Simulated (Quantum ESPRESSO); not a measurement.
Set up this calculation in Quantum ESPRESSO 7.5, as the native input.

- Task: band structure
- Functional: PBEsol
- Potentials or basis: GBRV 1.5 PBEsol
- Cutoff: 612 eV
- Density cutoff: 4898 eV
- k mesh: 11 × 11 × 6
- Occupations: fermi-dirac, width 0.05 eV
- Spin: no spin polarisation
- Mixing beta: 0.5
- Most SCF iterations: 120
- SCF threshold: 4e-10 Ry

MoPd:

```
Pd Mo
1.0
     2.79390    0.00000    0.00000
    -1.39695    2.41958    0.00000
     0.00000    0.00000    4.56637
Pd Mo
1 1
Direct
  0.33333 0.66667 0.00000
  0.66667 0.33333 0.50000
```

The cell comes from a database or a generator and needn't be the stable form of this composition.

These files were run (other wordings do the same):

pw.in

```
&CONTROL
  calculation = 'scf'
  prefix = 'pwscf'
  outdir = './tmp'
  pseudo_dir = './pseudo'
  tprnfor = .true.
  tstress = .true.
  disk_io = 'low'
/
&SYSTEM
  ibrav = 0
  celldm(1) = 8
  nat = 2
  ntyp = 2
  ecutwfc = 45
  ecutrho = 360
  nbnd = 22
  occupations = 'smearing'
  smearing = 'fd'
  degauss = 0.00367493
/
&ELECTRONS
  conv_thr = 4d-10
  electron_maxstep = 120
  mixing_beta = 0.5
/
ATOMIC_SPECIES
Pd   106.4200 pd_pbesol_v1.4.uspp.F.UPF
Mo    95.9500 mo_pbesol_v1.uspp.F.UPF
CELL_PARAMETERS alat
  0.6599623006801   0.0000000000000   0.0000000000000
 -0.3299811503400   0.5715441179362   0.0000000000000
  0.0000000000000   0.0000000000000   1.0786488216792
ATOMIC_POSITIONS crystal
Pd     0.3333333333    0.6666666667    0.0000000000
Mo     0.6666666667    0.3333333333    0.5000000000
K_POINTS automatic
11 11 6 0 0 0
```

bands.in

```
&CONTROL
  calculation = 'bands'
  prefix = 'pwscf'
  outdir = './tmp'
  pseudo_dir = './pseudo'
  disk_io = 'low'
  verbosity = 'high'
/
&SYSTEM
  ibrav = 0
  celldm(1) = 8
  nat = 2
  ntyp = 2
  ecutwfc = 45
  ecutrho = 360
  nbnd = 22
  occupations = 'smearing'
  smearing = 'fd'
  degauss = 0.00367493
/
&ELECTRONS
  conv_thr = 1d-08
  electron_maxstep = 120
  mixing_beta = 0.5
  diago_full_acc = .true.
  startingwfc = 'random'
/
ATOMIC_SPECIES
Pd   106.4200 pd_pbesol_v1.4.uspp.F.UPF
Mo    95.9500 mo_pbesol_v1.uspp.F.UPF
CELL_PARAMETERS alat
  0.6599623006801   0.0000000000000   0.0000000000000
 -0.3299811503400   0.5715441179362   0.0000000000000
  0.0000000000000   0.0000000000000   1.0786488216792
ATOMIC_POSITIONS crystal
Pd     0.3333333333    0.6666666667    0.0000000000
Mo     0.6666666667    0.3333333333    0.5000000000
K_POINTS crystal
60
 0.0000000000  0.0000000000  0.0000000000 1
 0.0625000000  0.0000000000  0.0000000000 1
 0.1250000000  0.0000000000  0.0000000000 1
 0.1875000000  0.0000000000  0.0000000000 1
 0.2500000000  0.0000000000  0.0000000000 1
 0.3125000000  0.0000000000  0.0000000000 1
 0.3750000000  0.0000000000  0.0000000000 1
 0.4375000000  0.0000000000  0.0000000000 1
 0.5000000000  0.0000000000  0.0000000000 1
 0.4583333333  0.0833333333  0.0000000000 1
 0.4166666667  0.1666666667  0.0000000000 1
 0.3750000000  0.2500000000  0.0000000000 1
 0.3333333333  0.3333333333  0.0000000000 1
 0.2962962963  0.2962962963  0.0000000000 1
 0.2592592593  0.2592592593  0.0000000000 1
 0.2222222222  0.2222222222  0.0000000000 1
 0.1851851852  0.1851851852  0.0000000000 1
 0.1481481481  0.1481481481  0.0000000000 1
 0.1111111111  0.1111111111  0.0000000000 1
 0.0740740741  0.0740740741  0.0000000000 1
 0.0370370370  0.0370370370  0.0000000000 1
 0.0000000000  0.0000000000  0.0000000000 1
 0.0000000000  0.0000000000  0.1250000000 1
 0.0000000000  0.0000000000  0.2500000000 1
 0.0000000000  0.0000000000  0.3750000000 1
 0.0000000000  0.0000000000  0.5000000000 1
 0.0625000000  0.0000000000  0.5000000000 1
 0.1250000000  0.0000000000  0.5000000000 1
 0.1875000000  0.0000000000  0.5000000000 1
 0.2500000000  0.0000000000  0.5000000000 1
 0.3125000000  0.0000000000  0.5000000000 1
 0.3750000000  0.0000000000  0.5000000000 1
 0.4375000000  0.0000000000  0.5000000000 1
 0.5000000000  0.0000000000  0.5000000000 1
 0.4666666667  0.0666666667  0.5000000000 1
 0.4333333333  0.1333333333  0.5000000000 1
 0.4000000000  0.2000000000  0.5000000000 1
 0.3666666667  0.2666666667  0.5000000000 1
 0.3333333333  0.3333333333  0.5000000000 1
 0.3000000000  0.3000000000  0.5000000000 1
 0.2666666667  0.2666666667  0.5000000000 1
 0.2333333333  0.2333333333  0.5000000000 1
 0.2000000000  0.2000000000  0.5000000000 1
 0.1666666667  0.1666666667  0.5000000000 1
 0.1333333333  0.1333333333  0.5000000000 1
 0.1000000000  0.1000000000  0.5000000000 1
 0.0666666667  0.0666666667  0.5000000000 1
 0.0333333333  0.0333333333  0.5000000000 1
 0.0000000000  0.0000000000  0.5000000000 1
 0.5000000000  0.0000000000  0.5000000000 1
 0.5000000000  0.0000000000  0.4000000000 1
 0.5000000000  0.0000000000  0.3000000000 1
 0.5000000000  0.0000000000  0.2000000000 1
 0.5000000000  0.0000000000  0.1000000000 1
 0.5000000000  0.0000000000  0.0000000000 1
 0.3333333333  0.3333333333  0.0000000000 1
 0.3333333333  0.3333333333  0.1250000000 1
 0.3333333333  0.3333333333  0.2500000000 1
 0.3333333333  0.3333333333  0.3750000000 1
 0.3333333333  0.3333333333  0.5000000000 1
```

Potentials or basis: GBRV 1.5 PBEsol.

Run with:

```bash
$ OMP_NUM_THREADS=1 mpirun -n 2 pw.x -nk 2 -in pw.in > pw.out
$ OMP_NUM_THREADS=1 mpirun -n 2 pw.x -nk 2 -in bands.in > bands.out
```

It gave:

```
Pressure               : -10.7 GPa
Band gap on the k mesh : none (metal or under the smearing width)
```

Run time: 29 s on 2 MPI ranks on Arm Neoverse V1 (shared host), peak memory 0.2 GiB a rank.
